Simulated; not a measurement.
# C₂H₁₀N₂Sn: one molecule under many settings

Aim: run C₂H₁₀N₂Sn under a spread of inputs, and see what each costs and gives.

Computed with an electronic-structure code, Gaussian basis. Level: the settings change from run to run.

### Step 1. The geometry

The structure was relaxed beforehand with PBE0-D4 in a triple-zeta def2 set. Sn takes a core potential in def2 sets; no spin-orbit term is included.

15 atoms, charge 0, spin multiplicity 1.

Atoms are counted from 1 here; the program's logs count them from 0.

Bond lengths: C1–N2 1.450 Å, C1–H6 1.095 Å, C1–H7 1.095 Å, C1–H8 1.100 Å, N2–Sn3 2.029 Å, N2–H9 1.011 Å, Sn3–N4 2.029 Å, Sn3–H10 1.704 Å, Sn3–H11 1.704 Å, N4–C5 1.450 Å, N4–H12 1.011 Å, C5–H13 1.095 Å, C5–H14 1.095 Å, C5–H15 1.100 Å. Angles: N2–C1–H6 110.6°, N2–C1–H7 109.7°, N2–C1–H8 115.0°, H6–C1–H7 106.5°, H6–C1–H8 107.5°, H7–C1–H8 107.1°, C1–N2–Sn3 119.4°, C1–N2–H9 111.5°, Sn3–N2–H9 113.5°, N2–Sn3–N4 114.7°, N2–Sn3–H10 106.9°, N2–Sn3–H11 105.8°, N4–Sn3–H10 105.8°, N4–Sn3–H11 107.0°, H10–Sn3–H11 117.0°, Sn3–N4–C5 119.4°, Sn3–N4–H12 113.5°, C5–N4–H12 111.5° and more.

### Step 2. wPBEh/x2c-TZVPPall

This run has charge -1, multiplicity 2, a grid of angular degree 47.

Contents of in.yaml:

```yaml
crystal:
  periodic: [false, false, false]
  atoms:
    - {symbol: C, position_ang: [-1.769902, 1.137469, 0.874944]}
    - {symbol: N, position_ang: [-0.346318, 1.378360, 1.005604]}
    - {symbol: Sn, position_ang: [0.928029, -0.199047, 1.078501]}
    - {symbol: N, position_ang: [0.784849, -1.478179, -0.490198]}
    - {symbol: C, position_ang: [0.931131, -0.968243, -1.839362]}
    - {symbol: H, position_ang: [-2.335479, 2.054588, 1.071699]}
    - {symbol: H, position_ang: [-2.090614, 0.407024, 1.624332]}
    - {symbol: H, position_ang: [-2.088603, 0.756128, -0.106701]}
    - {symbol: H, position_ang: [-0.037813, 2.117315, 0.389220]}
    - {symbol: H, position_ang: [0.513301, -1.108797, 2.457970]}
    - {symbol: H, position_ang: [2.495224, 0.467779, 1.034565]}
    - {symbol: H, position_ang: [0.005905, -2.117940, -0.418694]}
    - {symbol: H, position_ang: [1.839618, -0.361656, -1.907835]}
    - {symbol: H, position_ang: [1.051821, -1.791681, -2.551453]}
    - {symbol: H, position_ang: [0.097051, -0.344020, -2.193293]}
basis:
  gaussian: {orbitals: x2c-TZVPPall, final_grid: {core_spheres: 20, valence_spheres: 16, degree: 47}}
total_charge: -1
magnetization: {spin_polarized: true, initial_magnetization: 1}
hamiltonian: {xc: {name: wPBEh}}
output: {forces: true}
```

Run with:

```console
$ dft run in.yaml --threads 4 --pin off --events-out ev --progress --plain --max-ram 11315MiB
```

Output, shortened:

```text
Functional definition: wPBEh
  name "wPBEh"
  cite "Heyd, Scuseria & Ernzerhof, J. Chem. Phys. 118, 8207 (2003) doi:10.1063/1.1564060"
  cite "Krukau, Vydrov, Izmaylov & Scuseria, J. Chem. Phys. 125, 224106 (2006) doi:10.1063/1.2404663"
  cite "Heyd & Scuseria, J. Chem. Phys. 120, 7274 (2004) doi:10.1063/1.1668634"
  cite "Ernzerhof & Perdew, J. Chem. Phys. 109, 3313 (1998) doi:10.1063/1.476928"
  cite "Perdew, Burke & Ernzerhof, Phys. Rev. Lett. 77, 3865 (1996) doi:10.1103/PhysRevLett.77.3865"
  parent pbe
[...]
1928 factors; their error is unknown
140 factors; integrals over basis functions are off by at most 2.9e-7 eV
[...]
mean field -173277.70048288 eV, -6367.8380409019 hartree, gradient 1.3e-5 eV, S^2 0.751566; 7 other end points of the search recorded, 0 dependent functions left out
[...]
reference -173277.70053966 eV, -6367.8380429886 hartree; 44, 43 occupied and 280, 281 virtual orbitals, 1928 factors
Total energy: -173277.70053966 eV, -6367.8380429886 hartree
Relativity: scalar
Atom 0 at    -1.769902     1.137469     0.874944 Å, force     0.225206     0.189407     0.198685 eV/Å
Atom 1 at    -0.346318     1.378360     1.005604 Å, force    -0.642391     0.785930     0.887913 eV/Å
Atom 2 at     0.928029    -0.199047     1.078501 Å, force    -0.279587     0.060014    -0.326249 eV/Å
Atom 3 at     0.784849    -1.478179    -0.490198 Å, force     0.827083    -0.824287    -0.672799 eV/Å
Atom 4 at     0.931131    -0.968243    -1.839362 Å, force     0.122702    -0.263055     0.204098 eV/Å
Atom 5 at    -2.335479     2.054588     1.071699 Å, force    -0.040963     0.174394     0.012276 eV/Å
Atom 6 at    -2.090614     0.407024     1.624332 Å, force     0.002234    -0.139909    -0.081987 eV/Å
Atom 7 at    -2.088603     0.756128    -0.106701 Å, force    -0.040453    -0.152754    -0.198487 eV/Å
Atom 8 at    -0.037813     2.117315     0.389220 Å, force     0.076329     0.052209    -0.293890 eV/Å
Atom 9 at     0.513301    -1.108797     2.457970 Å, force     0.056726    -0.095911     0.226370 eV/Å
Atom 10 at     2.495224     0.467779     1.034565 Å, force     0.226636     0.035273     0.103689 eV/Å
Atom 11 at     0.005905    -2.117940    -0.418694 Å, force    -0.306897    -0.003903     0.026844 eV/Å
Atom 12 at     1.839618    -0.361656    -1.907835 Å, force    -0.055398     0.151287     0.020564 eV/Å
Atom 13 at     1.051821    -1.791681    -2.551453 Å, force    -0.012271    -0.163612    -0.074187 eV/Å
Atom 14 at     0.097051    -0.344020    -2.193293 Å, force    -0.158957     0.194917    -0.032838 eV/Å
Dipole moment:     0.250480    -0.052902     0.290730 e Å
```

Run time: 55 s. Hardware: 4 threads of Arm Neoverse V2, shared host; peak memory 2.1 GiB.

Largest force 1.349 eV/Å, ⟨S²⟩ 0.752.

### Step 3. B2PLYP/def2-SVP

This run has high accuracy, the search for lower states set to light.

Edit in.yaml of step 2 so:

```diff
@@ -19,6 +19,5 @@
 basis:
-  gaussian: {orbitals: x2c-TZVPPall, final_grid: {core_spheres: 20, valence_spheres: 16, degree: 47}}
-total_charge: -1
-magnetization: {spin_polarized: true, initial_magnetization: 1}
-hamiltonian: {xc: {name: wPBEh}}
-output: {forces: true}
+  gaussian: {orbitals: def2-SVP}
+hamiltonian: {xc: {name: B2PLYP}}
+accuracy: high
+scf: {lower_state_search: light}
```

Launched as before.

Output, shortened:

```text
Functional definition: B2PLYP
  name "B2PLYP"
  cite "Grimme, J. Chem. Phys. 124, 034108 (2006) doi:10.1063/1.2148954"
  cite "Becke, Phys. Rev. A 38, 3098 (1988) doi:10.1103/PhysRevA.38.3098"
  cite "Lee, Yang & Parr, Phys. Rev. B 37, 785 (1988) doi:10.1103/PhysRevB.37.785"
[...]
3399 factors; integrals over basis functions are off by at most 8.9e-9 eV
[...]
mean field -11023.38955038 eV, -405.1020940545 hartree, gradient 2.3e-8 eV, S^2 0.000000; 0 other end points of the search recorded, 0 dependent functions left out
8 core orbitals not correlated: weight in the atoms' cores, before any rotation towards them, 1.000 or more for the frozen orbitals, at most 0.000 for the correlated occupied ones
reference -11023.38958361 eV, -405.1020952759 hartree; 21, 21 occupied and 103, 103 virtual orbitals, 3399 factors
second order -25.15184698 eV of doubles, -0.00000000 eV of singles
Total energy: -11030.18058230 eV, -405.3516598745 hartree
```

Wall time 8.5 s (4 threads of Arm Neoverse V2, shared host); peak memory 0.71 GiB.

### Step 4. B97M-V/def2-SVP

Edit in.yaml of step 3 so:

```diff
@@ -20,4 +20,2 @@
   gaussian: {orbitals: def2-SVP}
-hamiltonian: {xc: {name: B2PLYP}}
-accuracy: high
-scf: {lower_state_search: light}
+hamiltonian: {xc: {name: B97M-V}}
```

The command is unchanged.

Output, shortened:

```text
Functional definition: B97M-V
  name "B97M-V"
  cite "Mardirossian & Head-Gordon, J. Chem. Phys. 142, 074111 (2015) doi:10.1063/1.4907719"
  cite "Becke, J. Chem. Phys. 107, 8554 (1997) doi:10.1063/1.475007"
  cite "Vydrov & Van Voorhis, J. Chem. Phys. 133, 244103 (2010) doi:10.1063/1.3521275"
  # Of w^i u^j: cxij and so on, Table III.
[...]
  gx(w, u) = cx00 + cx01*u + cx02*u^2 + (cx10 + cx11*u)*w
  gss(w, u) = css00 + css02*u^2 + css10*w + (css32*w^3 + css42*w^4)*u^2
  gos(w, u) = cos00 + cos01*u + cos03*u^3 + cos10*w + cos32*w^3*u^2
[...]
      + integral(e_c_pw_mod_opposite_spin*gos(b97_w_opposite, b97_u_opposite)) + vv10(b, c)
1531 factors; their error is unknown
[...]
mean field -11042.94868104 eV, -405.8208788486 hartree, gradient 8.6e-6 eV, S^2 0.000000; 0 other end points of the search recorded, 0 dependent functions left out
reference -11042.94874724 eV, -405.8208812816 hartree; 29, 29 occupied and 103, 103 virtual orbitals, 1531 factors
Total energy: -11042.94874724 eV, -405.8208812816 hartree
```

Run time: 6.5 s. Hardware: 4 threads of Arm Neoverse V2, shared host.

### Step 5. PBE-QIDH/def2-mTZVPP

Options: charge +1, multiplicity 2.

Edit in.yaml of step 4 so:

```diff
@@ -19,3 +19,5 @@
 basis:
-  gaussian: {orbitals: def2-SVP}
-hamiltonian: {xc: {name: B97M-V}}
+  gaussian: {orbitals: def2-mTZVPP}
+total_charge: 1
+magnetization: {spin_polarized: true, initial_magnetization: 1}
+hamiltonian: {xc: {name: PBE-QIDH}}
```

The command is unchanged.

Output, shortened:

```text
Functional definition: PBE-QIDH
  name "PBE-QIDH"
  cite "Brémond, Sancho-García, Pérez-Jiménez & Adamo, J. Chem. Phys. 141, 031101 (2014) doi:10.1063/1.4890314"
  cite "Perdew, Burke & Ernzerhof, Phys. Rev. Lett. 77, 3865 (1996) doi:10.1103/PhysRevLett.77.3865"
[...]
1692 factors; integrals over basis functions are off by at most 1.3e-3 eV
[...]
mean field -11018.20122935 eV, -404.9114267737 hartree, gradient 2.8e-6 eV, S^2 0.795503; 4 other end points of the search recorded, 0 dependent functions left out
8 core orbitals not correlated: weight in the atoms' cores, before any rotation towards them, 1.000 or more for the frozen orbitals, at most 0.000 for the correlated occupied ones
reference -11018.20124418 eV, -404.9114273188 hartree; 21, 20 occupied and 143, 144 virtual orbitals, 1692 factors
second order -25.09561847 eV of doubles, -0.00000000 eV of singles
Total energy: -11026.56645034 eV, -405.2188429749 hartree
```

It took 26 s on 4 threads of Arm Neoverse V2, shared host; peak memory 0.7 GiB.

⟨S²⟩ 0.796.

### Step 6. SPW92/def2-TZVPP

Set apart from the defaults: finite nuclei.

Edit in.yaml of step 5 so:

```diff
@@ -19,5 +19,4 @@
 basis:
-  gaussian: {orbitals: def2-mTZVPP}
-total_charge: 1
-magnetization: {spin_polarized: true, initial_magnetization: 1}
-hamiltonian: {xc: {name: PBE-QIDH}}
+  gaussian: {orbitals: def2-TZVPP, nuclear_model: gaussian}
+hamiltonian: {xc: {name: SPW92}}
+output: {forces: true}
```

Launched as before.

Output, shortened:

```text
Functional definition: SPW92
  name "SPW92"
  cite "Dirac, Proc. Camb. Phil. Soc. 26, 376 (1930) doi:10.1017/S0305004100016108"
  cite "Slater, Phys. Rev. 81, 385 (1951) doi:10.1103/PhysRev.81.385"
  cite "Perdew & Wang, Phys. Rev. B 45, 13244 (1992) doi:10.1103/PhysRevB.45.13244"
[...]
1648 factors; their error is unknown
[...]
mean field -10994.95910164 eV, -404.0572943341 hartree, gradient 3.7e-5 eV, S^2 0.000000; 0 other end points of the search recorded, 0 dependent functions left out
[...]
reference -10994.95915711 eV, -404.0572963728 hartree; 29, 29 occupied and 285, 285 virtual orbitals, 1648 factors
Total energy: -10994.95915711 eV, -404.0572963728 hartree
Atom 0 at    -1.769902     1.137469     0.874944 Å, force     0.555650     0.031006     0.023571 eV/Å
Atom 1 at    -0.346318     1.378360     1.005604 Å, force    -0.335786    -0.360153     0.231368 eV/Å
[...]
Atom 5 at    -2.335479     2.054588     1.071699 Å, force    -0.143475     0.240965     0.061517 eV/Å
Atom 6 at    -2.090614     0.407024     1.624332 Å, force    -0.086214    -0.198524     0.203384 eV/Å
Atom 7 at    -2.088603     0.756128    -0.106701 Å, force    -0.096215    -0.107987    -0.249003 eV/Å
Atom 8 at    -0.037813     2.117315     0.389220 Å, force     0.199517     0.324872    -0.255938 eV/Å
Atom 9 at     0.513301    -1.108797     2.457970 Å, force    -0.033395    -0.018376     0.011569 eV/Å
Atom 10 at     2.495224     0.467779     1.034565 Å, force     0.019000     0.021114    -0.027799 eV/Å
Atom 11 at     0.005905    -2.117940    -0.418694 Å, force    -0.338212    -0.295293     0.095883 eV/Å
Atom 12 at     1.839618    -0.361656    -1.907835 Å, force     0.246551     0.164740    -0.017840 eV/Å
Atom 13 at     1.051821    -1.791681    -2.551453 Å, force     0.040441    -0.219210    -0.181221 eV/Å
Atom 14 at     0.097051    -0.344020    -2.193293 Å, force    -0.207178     0.171949    -0.102492 eV/Å
Dipole moment:    -0.170109     0.036006    -0.197287 e Å
```

It took 2.4 s on 4 threads of Arm Neoverse V2, shared host.

Largest force 0.557 eV/Å, dipole 1.26 D.

[end of part 1 of 2]
